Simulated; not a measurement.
Write the native input for the program that does the following.

```
Task                : single point
Functional          : PBE
Potentials or basis : built-in PAW
Cutoff              : 420 eV (not typed: the program's choice for these potentials)
k mesh              : 10 × 10 × 10
Occupations         : fermi-dirac, width 0.05 eV
Spin                : collinear spin, ferromagnetic start
Starting moments    : [2.5, 0.0, 0.0] μB
```

The system is YbPd2.

```
CELL_PARAMETERS angstrom
-1.92664 1.92664 4.34228
1.92664 -1.92664 4.34228
1.92664 1.92664 -4.34228
ATOMIC_POSITIONS crystal
Yb 0.00000 0.00000 0.00000
Pd 0.25000 0.75000 0.50000
Pd 0.75000 0.25000 0.50000
```

The cell comes from a database or a generator and needn't be the stable form of this composition.

These files were run (other wordings do the same):

input.yaml

```yaml
crystal:
  lattice:
    - [-1.926636, 1.926636, 4.342278]
    - [1.926636, -1.926636, 4.342278]
    - [1.926636, 1.926636, -4.342278]
  atoms:
    - { symbol: Yb, position: [0.0, 0.0, 0.0], spin: 2.5 }
    - { symbol: Pd, position: [0.25, 0.75, 0.5] }
    - { symbol: Pd, position: [0.75, 0.25, 0.5] }
hamiltonian:
  xc: pbe
  pseudopotentials: { kind: paw }
magnetization:
  spin_polarized: true
kpoints:
  mp_grid: { grid: [10, 10, 10] }
scf:
  occupations: { method: fermi_dirac, width: 0.05 }
output:
  forces: true
  stress: true
  eigenvalues: true
```

Potentials or basis: built-in PAW.

The run is started by

```bash
$ dft run input.yaml --threads 2 --pin off --max-ram 5120MiB --backend cpu --events-out ev --progress --plain --runs-dir out
```

Results of the run:

- Pressure: 1.9 GPa
- Band gap on the k mesh: none (metal or under the smearing width)
- Net moment: 0.28 μB per cell
- Absolute moment: 0.29 μB per cell
- Site moments: Yb +0.27; Pd +0.01 μB

Caveat: spin-orbit coupling is left out, which moves the levels of the heavy elements; without U or exact exchange the f levels are misplaced, which can close gaps and shift moments and volumes.

Wall time 47 s on 2 threads of Intel(R) Xeon(R) Processor @ 2.70GHz, with other jobs on the host, peak memory 0.66 GiB.
